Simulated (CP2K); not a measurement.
# A workflow on H2Te (hydrogen telluride)

Wanted: a geometry optimisation (PM6), then molecular dynamics (PM6) of H2Te (hydrogen telluride). 

Program for the calculation: CP2K 2026.2.

6 further runs of the same task are left out: 2 that didn't finish, 4 set aside as unsound or not needed.

**Measured values to compare with.**

CRC Handbook of Chemistry and Physics quotes, for the gas at 298.15 K: heat of formation 23.8 kcal/mol.

The runs below are set against these values where they give the same quantity.

## Step 1: Starting point

The species is H2Te (3 atoms), meant as a singlet with charge 0. As SMILES, `[TeH2]`. The shape is that of a PBE0-D4/def2-TZVP optimisation. The run starts from this shape.

Bond lengths: Te1–H2 1.656 Å, Te1–H3 1.656 Å. Angles: H2–Te1–H3 90.4°.

## Step 2: A geometry optimisation at PM6 (run 1)

Input file job.inp:

```
&global
  project_name job
  run_type GEO_OPT
  print_level LOW
&end global
&force_eval
  method QUICKSTEP
  &dft
    ! Quickstep
    &qs
      method PM6
      eps_default 1.0E-10
      &se
        &coulomb
          cutoff [angstrom] 50
          rc_range [angstrom] 0
        &end coulomb
        &exchange
          cutoff [angstrom] 50
          rc_range [angstrom] 0
        &end exchange
      &end se
    &end qs
    &poisson
      periodic NONE
      poisson_solver ANALYTIC
    &end poisson
    &scf
      scf_guess ATOMIC
      eps_scf 1.0E-07
      max_scf 100
      added_mos 2
      &diagonalization
        algorithm STANDARD
      &end diagonalization
      &mixing
        method DIRECT_P_MIXING
        alpha 0.4
      &end mixing
    &end scf
    ! extra output
    &print
      &moments
        periodic F
        reference COM
        max_moment 1
      &end moments
      &mulliken OFF
      &end mulliken
      &hirshfeld OFF
      &end hirshfeld
    &end print
  &end dft
  &subsys
    ! box in angstrom
    &cell
      abc 17.4 17.9 16.8
      periodic NONE
    &end cell
    &coord
      SCALED T
      Te   0.54082184   0.46293017   0.52351786
      H    0.52201149   0.55361173   0.52394048
      H    0.45917816   0.44638827   0.47605952
    &end coord
  &end subsys
&end force_eval
! ionic moves
&motion
  &geo_opt
    optimizer LBFGS
    max_iter 100
    max_force 4.5E-04
    rms_force 3.0E-04
  &end geo_opt
  &print
    &trajectory
      &each
        geo_opt 1
      &end each
    &end trajectory
    &forces ON
      &each
        geo_opt 1
      &end each
    &end forces
    &restart OFF
    &end restart
    &restart_history OFF
    &end restart_history
  &end print
&end motion
```

On the command line:

```console
$ OMP_NUM_THREADS=1 cp2k.psmp -i job.inp -o job.out
```

What it wrote, cut to the lines that bear on the results:

```text
CP2K| version string:                                       CP2K version 2026.2
[...]
 GLOBAL| Method name                                                        CP2K
[...]
 GLOBAL| Run type                                                        GEO_OPT
[...]
                             - Atoms:                                          3
[...]
                             - Spherical basis functions:                      6
[...]
 Number of electrons:                                                          8
[...]
     1 P_Mix/Diag. 0.40E+00    0.0     0.80271811       -10.0058950318 -1.00E+01
[...]
  *** SCF run converged in    13 steps ***
[...]
 ENERGY| Total FORCE_EVAL ( QS ) energy [hartree]            -12.103104874040280
[...]
 OPT| Step number                                                              1
[...]
 OPT| Total energy [hartree]                                      -12.1050077417
[...]
 OPT| Step number                                                              4
[...]
 OPT| Total energy [hartree]                                      -12.1069064821
[...]
 OPT| Step number                                                              5
[...]
 OPT| Total energy [hartree]                                      -12.1069077029
[...]
 ***                    GEOMETRY OPTIMIZATION COMPLETED                      ***
[...]
     2 P_Mix/Diag. 0.40E+00    0.0     0.00000009       -12.1069077029 -1.78E-15
  *** SCF run converged in     2 steps ***
  Core-core repulsion energy [eV]:                             89.97861926872098
  Core Hamiltonian energy [eV]:                              -482.14901081464529
  Two-electron integral energy [eV]:                          125.44935745470588
  Electronic energy [eV]:                                    -419.42433208729238
  Total energy [eV]:                                         -329.44571281857139
  Atomic reference energy [eV]:                               329.68067549791732
  Heat of formation [kcal/mol]:                                 5.41836853506406
[...]
 SE_DIPOLE| Moment [Debye]          1.98628075      -1.50792189       0.89798760
 SE_DIPOLE| Derivative [a.u.]       0.00000000       0.00000000       0.00000000
 ENERGY| Total FORCE_EVAL ( QS ) energy [hartree]            -12.106907702865502
[...]
```

Run time: 0.94 s. Hardware: 1 thread of Intel Xeon 6975P-C (Granite Rapids), shared host; peak memory 0.19 GiB.

The path in brief:

```csv
step,energy from the first frame kept (eV),largest force (eV/Å)
1,0.0000,0.7281
2,-0.0262,0.4885
3,-0.0516,0.0422
4,-0.0517,0.0311
5,-0.0517,0.0006
6,-0.0517,0.0006
```

After the run. Bond lengths: Te1–H2 1.689 Å, Te1–H3 1.689 Å. Angles: H2–Te1–H3 100.6°.

## Step 3: Molecular dynamics at PM6 (NVE dynamics) (run 2)

Input file cp2k_ase.py:

```python
import numpy as np
from ase import Atoms
from ase.calculators.cp2k import CP2K
from ase import units
from ase.md.verlet import VelocityVerlet
from ase.md.velocitydistribution import MaxwellBoltzmannDistribution, Stationary, ZeroRotation

atoms = Atoms(['Te', 'H', 'H'],
              positions=[(9.366569, 8.319688, 8.775334),
                         (9.162852, 9.994741, 8.854737),
                         (7.953580, 7.872021, 7.965029)])
atoms.set_cell([17.4, 18.1, 16.9])
atoms.center()
cp2k_input = """
&FORCE_EVAL
 METHOD QUICKSTEP
 &DFT
  CHARGE 0
  MULTIPLICITY 1
  &QS
   METHOD PM6
   EPS_DEFAULT 1.0E-10
   &SE
    &COULOMB
     CUTOFF [angstrom] 50
     RC_RANGE [angstrom] 0
    &END COULOMB
    &EXCHANGE
     CUTOFF [angstrom] 50
     RC_RANGE [angstrom] 0
    &END EXCHANGE
   &END SE
  &END QS
  &POISSON
   PERIODIC NONE
   POISSON_SOLVER ANALYTIC
  &END POISSON
  &SCF
   SCF_GUESS ATOMIC
   EPS_SCF 1.0E-07
   MAX_SCF 100
   ADDED_MOS 2
   &DIAGONALIZATION
    ALGORITHM STANDARD
   &END DIAGONALIZATION
   &MIXING
    METHOD DIRECT_P_MIXING
    ALPHA 0.4
   &END MIXING
  &END SCF
  &PRINT
   &MOMENTS
    PERIODIC F
    REFERENCE COM
    MAX_MOMENT 1
   &END MOMENTS
   &MULLIKEN OFF
   &END MULLIKEN
   &HIRSHFELD OFF
   &END HIRSHFELD
  &END PRINT
 &END DFT
 &SUBSYS
 &END SUBSYS
&END FORCE_EVAL
"""
calc = CP2K(command="cp2k.psmp -s", label="molecule", inp=cp2k_input, basis_set=None, basis_set_file=None, potential_file=None, pseudo_potential=None, xc=None, cutoff=None, max_scf=None, charge=None, uks=False,
            force_eval_method=None, print_level="LOW", poisson_solver=None, stress_tensor=False)
atoms.calc = calc
MaxwellBoltzmannDistribution(atoms, temperature_K=100, rng=np.random.default_rng(8979))
Stationary(atoms)
ZeroRotation(atoms)
dyn = VelocityVerlet(atoms, timestep=0.5 * units.fs, trajectory="md.traj")
def report():
    print(f"{dyn.nsteps:4d} {atoms.get_potential_energy():16.6f} {atoms.get_kinetic_energy():10.6f} {atoms.get_temperature():8.1f}")
dyn.attach(report)
print("step   Epot/eV   Ekin/eV   T/K")
dyn.run(80)
```

On the command line:

```console
$ OMP_NUM_THREADS=1 python cp2k_ase.py
```

What it wrote, cut to the lines that bear on the results:

```text
cp2k_ase.py:70: DeprecationWarning: Use thermalize_momenta
  MaxwellBoltzmannDistribution(atoms, temperature_K=100, rng=np.random.default_rng(8979))
step   Epot/eV   Ekin/eV   T/K
   0      -329.445713   0.105154    271.2
   1      -329.442262   0.101765    262.4
   2      -329.432646   0.092254    237.9
   3      -329.418418   0.078156    201.5
   4      -329.401546   0.061420    158.4
   5      -329.384137   0.044139    113.8
   6      -329.368199   0.028311     73.0
   7      -329.355457   0.015650     40.4
   8      -329.347218   0.007462     19.2
   9      -329.344286   0.004546     11.7
  10      -329.346909   0.007148     18.4
  11      -329.354764   0.014949     38.5
  12      -329.366980   0.027078     69.8
  13      -329.382188   0.042174    108.8
  14      -329.398622   0.058479    150.8
  15      -329.414264   0.073986    190.8
  16      -329.427040   0.086638    223.4
  17      -329.435077   0.094579    243.9
  18      -329.436982   0.096436    248.7
  19      -329.432137   0.091605    236.2
  20      -329.420921   0.080475    207.5
  21      -329.404814   0.064516    166.4
  22      -329.386276   0.046169    119.1
  23      -329.368387   0.028477     73.4
  24      -329.354277   0.014525     37.5
  25      -329.346458   0.006790     17.5
  26      -329.346266   0.006591     17.0
[... 41 lines of this table left out ...]
  68      -329.426570   0.086172    222.2
  69      -329.425929   0.085548    220.6
  70      -329.421048   0.080716    208.1
  71      -329.412628   0.072371    186.6
  72      -329.401787   0.061620    158.9
  73      -329.389902   0.049829    128.5
  74      -329.378434   0.038450     99.2
  75      -329.368755   0.028843     74.4
  76      -329.361997   0.022135     57.1
  77      -329.358937   0.019097     49.2
  78      -329.359921   0.020074     51.8
  79      -329.364839   0.024956     64.4
  80      -329.373140   0.033198     85.6
```

molecule.out, cut to the lines that bear on the results:

```text
CP2K| version string:                                       CP2K version 2026.2
[...]
 GLOBAL| Method name                                                        CP2K
[...]
 GLOBAL| Run type                                                   ENERGY_FORCE
[...]
 *** WARNING in qs_kind_types.F:2264 :: Information provided in the input ***
 *** file regarding BASIS for KIND <Te> will be ignored!                  ***
 *** WARNING in qs_kind_types.F:2264 :: Information provided in the input ***
 *** file regarding BASIS for KIND <H> will be ignored!                   ***
[...]
                             - Atoms:                                          3
[...]
                             - Spherical basis functions:                      6
[...]
 Number of electrons:                                                          8
[...]
     1 P_Mix/Diag. 0.40E+00    0.0     0.79828351       -10.0329549506 -1.00E+01
[...]
  *** SCF run converged in    13 steps ***
[...]
 ENERGY| Total FORCE_EVAL ( QS ) energy [hartree]            -12.106907702875205
[...]
     8 DIIS/Diag.  0.38E-08    0.0     0.00000004       -12.1032767170 -1.78E-14
  *** SCF run converged in     8 steps ***
  Core-core repulsion energy [eV]:                             86.51983864334781
  Core Hamiltonian energy [eV]:                              -480.74330038187492
  Two-electron integral energy [eV]:                          129.75310613818871
  Electronic energy [eV]:                                    -415.86674731278055
  Total energy [eV]:                                         -329.34690866943276
  Atomic reference energy [eV]:                               329.68067549791732
  Heat of formation [kcal/mol]:                                 7.69684652278905
[...]
 SE_DIPOLE| Moment [Debye]          1.92901880      -1.42592616       0.87644664
 SE_DIPOLE| Derivative [a.u.]       0.00000000       0.00000000       0.00000000
 ENERGY| Total FORCE_EVAL ( QS ) energy [hartree]            -12.103276717037678
[...]
```

It took 2 s on 1 thread of Intel Xeon 6975P-C (Granite Rapids), shared host; peak memory 0.18 GiB.

Step by step:

```csv
step,potential energy change (eV),largest force (eV/Å),temperature (K)
0,0.0000,0.0006,271
4,0.0442,1.0022,158
8,0.0985,1.4183,19
12,0.0787,1.2373,70
16,0.0187,0.4734,223
20,0.0248,0.8722,208
24,0.0914,1.7039,37
28,0.0788,1.4009,70
32,0.0167,0.6608,228
36,0.0231,0.8003,212
40,0.0752,1.2804,79
44,0.0877,1.1978,47
48,0.0429,0.9209,162
52,0.0163,0.7084,229
56,0.0582,1.3270,122
60,0.0900,1.3366,41
64,0.0543,1.1831,132
68,0.0191,0.7932,222
72,0.0439,0.9966,159
76,0.0837,1.1226,57
80,0.0726,1.1682,86
```

## Step 4: Results

```
                                      quantity         value
           run 1, PM6: total energy at the end  -12.10691 Eh
                     run 1, PM6: dipole moment        2.65 D
                 run 1, PM6: heat of formation  5.4 kcal/mol
run 2, PM6: potential energy of the last frame  -12.10424 Eh
```

**Reading.** The optimisation (run 1, PM6) took 5 steps. At PM6: The measured heat of formation at 298 K is 23.8 kcal/mol (CRC Handbook of Chemistry and Physics); the method is off by -18.4 kcal/mol. 
